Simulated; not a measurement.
# Al: superlattices, part 2 of 4

Aim: for Al, find the formation energy and gap of short-period superlattices.

DFT PBEsol, scalar-relativistic, plane waves, PAW.

## 7. The output, continued: superlattice of 3 and 3 planes along [0 0 1]

The log, continued:

```text
SCF iter   5: F=-20591.669169 eV  HF=-20591.669169 eV  |F-HF|=4.43e-9  |Δ(HF+E_count)|=   1.16e-8  Δρ=2.43e-6  dr2=6.08e-9  ethr=3.16e-10  ⟨swp⟩=2.0  Hψ=3711  notcnv=0
SCF iter   6: F=-20591.669169 eV  HF=-20591.669169 eV  |F-HF|=1.60e-10  |Δ(HF+E_count)|=   1.01e-9  Δρ=6.60e-7  dr2=2.96e-10  ethr=1.01e-11  ⟨swp⟩=2.0  Hψ=9403  notcnv=0
SCF 5 converged in 6 iterations: F = -20591.669169 eV  dr2 = 2.96e-10
relax step   5: F+E_penalty+E_count = -20591.66916862 eV  Δ(F+E_penalty+E_count) = -2.634e-5 eV  max|allowed force component| = 1.696e-3 eV/Å  Δτ_max = 0.0019 Å  P = -0.029 GPa  Ω = 86.661 Å³  energy of the carried Pulay correction = +1.005e-3 eV  (6 SCF iters, dr2 threshold 1.17e-8 eV, accepted)
Initial wavefunctions: pseudopotential atomic-orbital guess (no wavefunctions were taken with the density)
iter 1 solved again at ethr=8.09e-7 eV; its pass at ethr=3.10e-3 eV (dr2=4.85e-4 eV) is discarded
SCF iter   1: F=—  HF=-20591.668264 eV  |F-HF|=—  |Δ(HF+E_count)|=         —  Δρ=4.95e-5  dr2=3.36e-7  ethr=8.09e-7  ⟨swp⟩=2.9  Hψ=18938  notcnv=0
eigensolver tolerance schedule: the retry pair's looser diagonalisation over-reported the residual by 1442.91 of it (diagonalisation noise at 0.60 of the residual, at the tolerance the schedule requests for it); recorded, not acted on — ethr = c·dr2/N_el stays at c = 1.0e-1
preconditioner: auto → Kerker (q_TF=auto, 2.566 Å⁻¹)  [metal: Δε(μ)=0.019 eV  Ē_g=5.576 eV  σ=0.100 eV  W_gap=0.11  n_scr=28 (ndim 8)  ℏωp=23.9 eV  f_vac=0.000  D(μ)=5.30/eV (n_scr^D=60)]
SCF iter   2: F=—  HF=-20591.668358 eV  |F-HF|=—  |Δ(HF+E_count)|=   9.39e-5  Δρ=2.44e-5  dr2=6.18e-8  ethr=5.60e-10  ⟨swp⟩=2.1  Hψ=5495  notcnv=0
SCF iter   3: F=—  HF=-20591.668358 eV  |F-HF|=—  |Δ(HF+E_count)|=   6.70e-8  Δρ=3.78e-6  dr2=2.75e-9  ethr=1.03e-10  ⟨swp⟩=2.1  Hψ=5314  notcnv=0
SCF iter   4: F=—  HF=-20591.668358 eV  |F-HF|=—  |Δ(HF+E_count)|=   2.27e-9  Δρ=4.48e-7  dr2=8.46e-11  ethr=4.58e-12  ⟨swp⟩=2.2  Hψ=4821  notcnv=0
iter 5 did not close the SCF: its close was put off for the readings that it lacked (scf_convergence_deferred on its scf_iter line)
SCF iter   5: F=-20591.668358 eV  HF=-20591.668358 eV  |F-HF|=1.46e-11  |Δ(HF+E_count)|=  3.64e-11  Δρ=1.24e-7  dr2=1.44e-11  ethr=1.00e-12  ⟨swp⟩=1.0  Hψ=3024  notcnv=0
iter 6 did not close the SCF: its close was put off for the readings that it lacked (scf_convergence_deferred on its scf_iter line)
SCF iter   6: F=-20591.668358 eV  HF=-20591.668358 eV  |F-HF|=7.28e-12  |Δ(HF+E_count)|=  7.28e-12  Δρ=3.09e-8  dr2=3.60e-12  ethr=1.00e-12  ⟨swp⟩=1.0  Hψ=3024  notcnv=0
iter 7 did not close the SCF: its close was put off for the readings that it lacked (scf_convergence_deferred on its scf_iter line)
SCF iter   7: F=-20591.668358 eV  HF=-20591.668358 eV  |F-HF|=7.28e-12  |Δ(HF+E_count)|=    0.00e0  Δρ=1.87e-8  dr2=4.97e-13  ethr=1.00e-12  ⟨swp⟩=1.0  Hψ=3024  notcnv=0
iter 8 did not close the SCF: its close was put off for the readings that it lacked (scf_convergence_deferred on its scf_iter line)
SCF iter   8: F=-20591.668358 eV  HF=-20591.668358 eV  |F-HF|=3.64e-12  |Δ(HF+E_count)|=  7.28e-12  Δρ=4.87e-9  dr2=1.28e-14  ethr=1.00e-12  ⟨swp⟩=1.0  Hψ=3024  notcnv=0
SCF iter   9: F=-20591.668358 eV  HF=-20591.668358 eV  |F-HF|=2.18e-11  |Δ(HF+E_count)|=  3.64e-12  Δρ=1.48e-9  dr2=7.94e-16  ethr=1.00e-12  ⟨swp⟩=1.2  Hψ=6471  notcnv=0
SCF 6 converged in 9 iterations: F = -20591.668358 eV  dr2 = 7.94e-16
relax step   6: F+E_penalty+E_count = -20591.66835760 eV  Δ(F+E_penalty+E_count) = +8.110e-4 eV  max|allowed force component| = 1.852e-3 eV/Å  Δτ_max = 0.0000 Å  P = -0.037 GPa  Ω = 86.661 Å³  stress off target by 4.46e-2 GPa  SCF on the basis re-selected at this cell (its energy is not comparable with the rows above)  (9 SCF iters)
basis re-selected at this cell: Δ(F+E_penalty+E_count) = +8.110e-4 eV, ΔP = -0.008 GPa vs the last step (what re-selecting the basis moved, of the pressure what is left beyond the Pulay correction that the steps carried, after the strain that the cell walked since its last selection, with what the two solves' SCF thresholds leave and, on support functions, any second-order correction that the steps lacked; it is no measure of the basis error at this ecutwfc). This SCF's stress stands 4.46e-2 GPa from its target on what of the cell is left free (relax.cell.stress_tol is 5.00e-2 GPa) and its largest allowed force component is 1.85e-3 eV/Å (relax.f_tol is 1.00e-2 eV/Å): within both
SCF converged after 9 iterations
Free energy (F): -20591.668358 eV
Harris-Foulkes:  -20591.668358 eV  (|F-HF|=2.18e-11)
Internal energy: -20591.641842 eV  (E = F + TS)
E sigma→0 (E₀):  -20591.655100 eV
Entropy (-TS):   -0.026516 eV (-4.419 meV/atom)
Fermi energy:    15.006104 eV
--- Per-component energies (eV) ---
  E_band       = -528.546367
  E_kinetic    = 1796.162970
  E_local      = -16731.709500  (includes V_loc(G=0)·N_el)
  E_nonlocal   = 1101.367374
  E_hartree    = 7529.273656
  E_xc         = -782.776557
  E_vxc        = -924.939764  (∫ρ·V_xc dr)
  E_paw        = -11937.126343  (= ΣΔE_a)
  E_vpaw       = -827.977263  (= ΣTr[D̂ρ^β])
  E_aug_tail   = 0.002504  (compensation charges beyond the density's cutoff)
  E_ewald      = -1567.721963
  E_core_change = 0.886016  (= ΣΔE_core)
  E_smearing   = -0.026516  (= −TS)
  E_closure    = -0.000000  (closes the sum)
  Σ components = -20591.668358   (vs F -20591.668358, Δ=0.00e0)
--- Forces (eV/Å), atoms counted from 1 ---
  atom   1  Al    -0.00000000    -0.00000000    -0.00143423
  atom   2  Al    -0.00000000     0.00000000     0.00000000
  atom   3  Al     0.00000000     0.00000000     0.00143423
  atom   4  Rh    -0.00000000     0.00000000    -0.00185235
  atom   5  Rh     0.00000000    -0.00000000     0.00000000
  atom   6  Rh     0.00000000    -0.00000000     0.00185235
  max |Σ_I F_I| component: 2.17e-19 eV/Å
--- Stress (GPa, compression-positive) ---
       -0.033280      -0.000000      -0.000000
       -0.000000      -0.033280      -0.000000
       -0.000000      -0.000000      -0.044557
  P = ⅓ Tr σ = -0.0370 GPa (-0.370 kbar)
--- Band table (eV; the first three rows and the last of 84) ---
  k-point 0: bands = ["-63.5191", "-63.4575", "-63.4165", "-31.5993", "-31.3863", "-31.3392", "-31.3392", "-31.2440", "-31.2440", "-31.1510", "-31.1442", "-31.1442", "4.4006", "5.6615", "7.0897", "9.1568", "9.2831", "9.6282", "10.4412", "10.4643", "11.7520", "12.3601", "12.3601", "12.8213", "13.3907", "13.3907", "13.8951", "14.0783", "14.5966", "15.0198", "15.0198", "15.2869", "16.2236", "18.2131", "21.8343", "22.6736"]
  k-point 1: bands = ["-63.5191", "-63.4575", "-63.4165", "-31.5993", "-31.3863", "-31.3392", "-31.3392", "-31.2440", "-31.2440", "-31.1510", "-31.1442", "-31.1442", "4.4188", "5.5676", "7.3325", "8.8533", "9.2044", "9.6282", "10.4643", "10.6349", "11.7521", "12.3601", "12.3601", "13.0416", "13.3908", "13.3908", "13.8989", "14.0783", "14.5966", "15.0196", "15.0196", "15.2869", "15.6535", "18.7573", "21.8260", "22.7081"]
  k-point 2: bands = ["-63.5191", "-63.4575", "-63.4165", "-31.5993", "-31.3863", "-31.3392", "-31.3392", "-31.2440", "-31.2440", "-31.1510", "-31.1442", "-31.1442", "4.4385", "5.4844", "7.6783", "8.4200", "9.1996", "9.6283", "10.4642", "10.7650", "11.7522", "12.3600", "12.3600", "13.3384", "13.3909", "13.3909", "13.9109", "14.0783", "14.5966", "15.0194", "15.0194", "15.1163", "15.2869", "19.2200", "21.8178", "22.7467"]
  k-point 83: bands = ["-63.4231", "-63.4015", "-63.4014", "-31.6666", "-31.6666", "-31.5235", "-31.5235", "-31.3675", "-31.3675", "-31.3211", "-31.3162", "-31.3106", "8.8558", "9.4550", "9.5381", "9.6931", "9.6931", "10.7125", "10.7125", "12.4256", "12.4256", "12.9271", "13.8828", "14.3636", "14.3636", "14.6839", "14.9981", "15.2955", "15.2955", "15.7497", "15.7930", "15.7954", "15.8839", "17.4946", "17.7571", "18.9841"]
--- Relaxed structure (5 steps of the walk, 5 accepted, 1 SCFs on fresh bases) ---
  F+E_penalty+E_count = -20591.66835760 eV   max|allowed force component| = 1.852e-3 eV/Å   (the final SCF, on the basis selected at the relaxed cell)
  cell:  # Å, volume = 86.6606 Å³
    - [2.756847700550168, -3.866444338413229e-34, 8.104662170904653e-34]
    - [-1.3383845786815023e-33, 2.756847700550168, -7.138051086301346e-34]
    - [4.100983516213052e-34, -3.0284185965881e-33, 11.402398193457227]
  atoms:
    - { symbol: Al, position: [-1.298369057526153e-32, 5.506457952374548e-34, -0.025723288577224612] }
    - { symbol: Al, position: [0.5, 0.5, 0.16666666666666669] }
    - { symbol: Al, position: [-1.2931282238583108e-32, 5.506457952374549e-34, 0.3590566219105579] }
    - { symbol: Rh, position: [0.5, 0.5, 0.502712742591687] }
    - { symbol: Rh, position: [9.099394612456968e-33, 7.233271701915557e-34, 0.6666666666666669] }
    - { symbol: Rh, position: [0.5, 0.5, 0.8306205907416465] }
--- Löwdin populations: 6 sites ---
  site symbol       q [e]
     0     Al      2.9899
     1     Al      2.9792
     2     Al      2.9899
     3     Rh     16.8947
     4     Rh     16.8713
     5     Rh     16.8947
  spilling = 0.006338 (of n_electrons = 60.000000)
```

Wall time 43 s (2 threads of Arm Neoverse V1, shared host); peak memory 0.5 GiB.

Relaxation path:

```
step  energy from step 1 (eV/cell)  largest force component (eV/Å)  pressure (GPa)  volume (Å³)
   1                        0.0000                          2.0122           -8.60        88.83
   2                       -0.6299                          0.6715            4.32        83.65
   3                       -0.7267                          0.2057            0.73        86.56
   4                       -0.7342                          0.0137            0.02        86.66
   5                       -0.7342                          0.0017           -0.03        86.66
   6                       -0.7334                          0.0019           -0.04        86.66
```

Step 1 is the start. Step 6 repeats the geometry before on a plane-wave basis chosen anew for that cell, so the energy can jump there without any move; the table keeps such jumps.

| input's cell | before | after | change |
| --- | --- | --- | --- |
| a (Å) | 2.756 | 2.757 | +0.0 % |
| b (Å) | 2.756 | 2.757 | +0.0 % |
| c (Å) | 11.693 | 11.402 | -2.5 % |
| volume (Å³/atom) | 14.80 | 14.44 | -2.4 % |

The largest move, 0.29 Å, apart from the change of the cell, is shared by several atoms, Al1 among them.

Per atom:

```
atom  Löwdin electrons
 Al1              2.99
 Al2              2.98
 Al3              2.99
 Rh4             16.89
 Rh5             16.87
 Rh6             16.89
```

The Löwdin counts miss 0.38 of the 60 electrons, which the atomic orbitals do not span, so they are no charges.

## 8. The same system, input altered

input.yaml reads:

```yaml
crystal:
  lattice:
    - [2.20547816, 0.0, 0.0]
    - [0.0, 2.20547816, 0.0]
    - [0.0, 0.0, 9.12191855]
  atoms:
    - { symbol: Al, position: [0.0, 0.0, -0.0257232886] }
    - { symbol: Al, position: [0.5, 0.5, 0.1666666667] }
    - { symbol: Al, position: [0.0, 0.0, 0.3590566219] }
    - { symbol: Rh, position: [0.5, 0.5, 0.5027127426] }
    - { symbol: Rh, position: [0.0, 0.0, 0.6666666667] }
    - { symbol: Rh, position: [0.5, 0.5, 0.8306205907] }
basis:
  ecutwfc: 420
kpoints:
  mp_grid: { grid: [12, 12, 4] }
hamiltonian:
  xc: pbesol
scf:
  occupations: { method: gaussian, width: 0.1 }
  max_iter: 60
output:
  forces: true
  eigenvalues: true
  stress: true
```

The run is started by

```bash
$ dft run input.yaml --threads 2 --pin off --max-ram 5120MiB --backend cpu --events-out ev --progress --plain --runs-dir out
```

What it wrote, cut to the lines that bear on the results:

```text
Warning: RAYON_NUM_THREADS=2 ignored (pool sized by the plan → 2); use --threads N
[...]
[... 4 set-up lines as earlier in the session ...]
[...]
Crystal: 6 atoms, lattice volume = 44.370 Å³
[...]
  atom   3  Al     0.00000000     0.00000000   -13.13223067
  atom   4  Rh     0.00000000     0.00000000    -7.38741481
  atom   5  Rh    -0.00000000     0.00000000     0.00000000
  atom   6  Rh     0.00000000     0.00000000     7.38741481
[...]
--- Stress (GPa, compression-positive) ---
      565.032564       0.000000       0.000000
        0.000000     565.032564       0.000000
        0.000000       0.000000     545.937251
  P = ⅓ Tr σ = 558.6675 GPa (5586.675 kbar)
--- Band table (eV; the first three rows and the last of 84) ---
[...]
```

Run time: 5 s. Hardware: 2 threads of Arm Neoverse V1, shared host; peak memory 0.38 GiB.

## 9. Checking the result

The program finished normally. It gives a pressure of 559 GPa and a largest force of 13.1 eV/Å, far from the sound run.

All distances are much too short, so cores begin to overlap. The shortest distance in the input is 2.04 Å, between atoms 1 (Al) and 6 (Rh).

Fix: use the intended lattice or bond lengths.

```
    run     ending  energy change  pressure (GPa)  gap (eV)  force (eV/Å)  cycles  time
 step 6  converged              0             0.0      0.00          0.00       -  43 s
altered  converged  +6.74 eV/atom           558.7      0.00         13.13       9   5 s
```

Changing the structure moves the energy by +6.74 eV/atom, and the pressure goes from 0.0 to 558.7 GPa and the largest force goes from 0.00 to 13.13 eV/Å.

Read-outs of the relaxation:

| Property | Result |
| --- | --- |
| formation energy (meV/atom) | -296.4 |
| volume (Å³/atom) | 14.44 |
| gap on the mesh (eV) | 0 |

## 10. The 4/4 superlattice along [001]

It is made as the one before and holds 4 Al, 4 Rh.

The cell holds 4 Al, 4 Rh: a = 2.756 Å, b = 2.756 Å, c = 15.591 Å, α = 90.00°, β = 90.00°, γ = 90.00°.

## 11. Relaxation

input.yaml reads:

```yaml
crystal:
  lattice:
    - [2.7561406254, 0.0, 0.0]
    - [0.0, 2.7561406254, 0.0]
    - [0.0, 0.0, 15.5910858092]
  atoms:
    - { symbol: Al, position: [0.0, 0.0, 0.0] }
    - { symbol: Al, position: [0.5, 0.5, 0.125] }
    - { symbol: Al, position: [0.0, 0.0, 0.25] }
    - { symbol: Al, position: [0.5, 0.5, 0.375] }
    - { symbol: Rh, position: [0.0, 0.0, 0.5] }
    - { symbol: Rh, position: [0.5, 0.5, 0.625] }
    - { symbol: Rh, position: [0.0, 0.0, 0.75] }
    - { symbol: Rh, position: [0.5, 0.5, 0.875] }
basis:
  ecutwfc: 420
kpoints:
  mp_grid: { grid: [12, 12, 4] }
hamiltonian:
  xc: pbesol
scf:
  occupations: { method: gaussian, width: 0.1 }
output:
  forces: true
  stress: true
  eigenvalues: true
  populations: true
  write_density: true
  write_potential: true
  elf: true
  volumetric_format: npy
relax:
  adjacent_minimum: "off"
  f_tol: 0.01
  max_steps: 45
  cell: { stress_tol: 0.05 }
```

The run is started by

```bash
$ dft run input.yaml --threads 2 --pin off --max-ram 5120MiB --backend cpu --events-out ev --progress --plain --runs-dir out
```

What it wrote, cut to the lines that bear on the results:

```text
Warning: RAYON_NUM_THREADS=2 ignored (pool sized by the plan → 2); use --threads N
[...]
[... 4 set-up lines as earlier in the session ...]
[...]
Crystal: 8 atoms, lattice volume = 118.435 Å³
[...]
relax step   5: F+E_penalty+E_count = -27454.98607009 eV  Δ(F+E_penalty+E_count) = +1.383e-3 eV  max|allowed force component| = 6.516e-2 eV/Å  Δτ_max = 0.0070 Å  P = -0.781 GPa  Ω = 116.390 Å³  energy of the carried Pulay correction = +9.453e-4 eV  (6 SCF iters, dr2 threshold 5.07e-7 eV, [...]
SCF iter   1: F=—  HF=-27454.989306 eV  |F-HF|=—  |Δ(HF+E_count)|=         —  Δρ=2.07e-3  dr2=7.61e-2  ethr=9.47e-5  ⟨swp⟩=1.0  Hψ=14334  notcnv=0
```

[end of part 2 of 4]
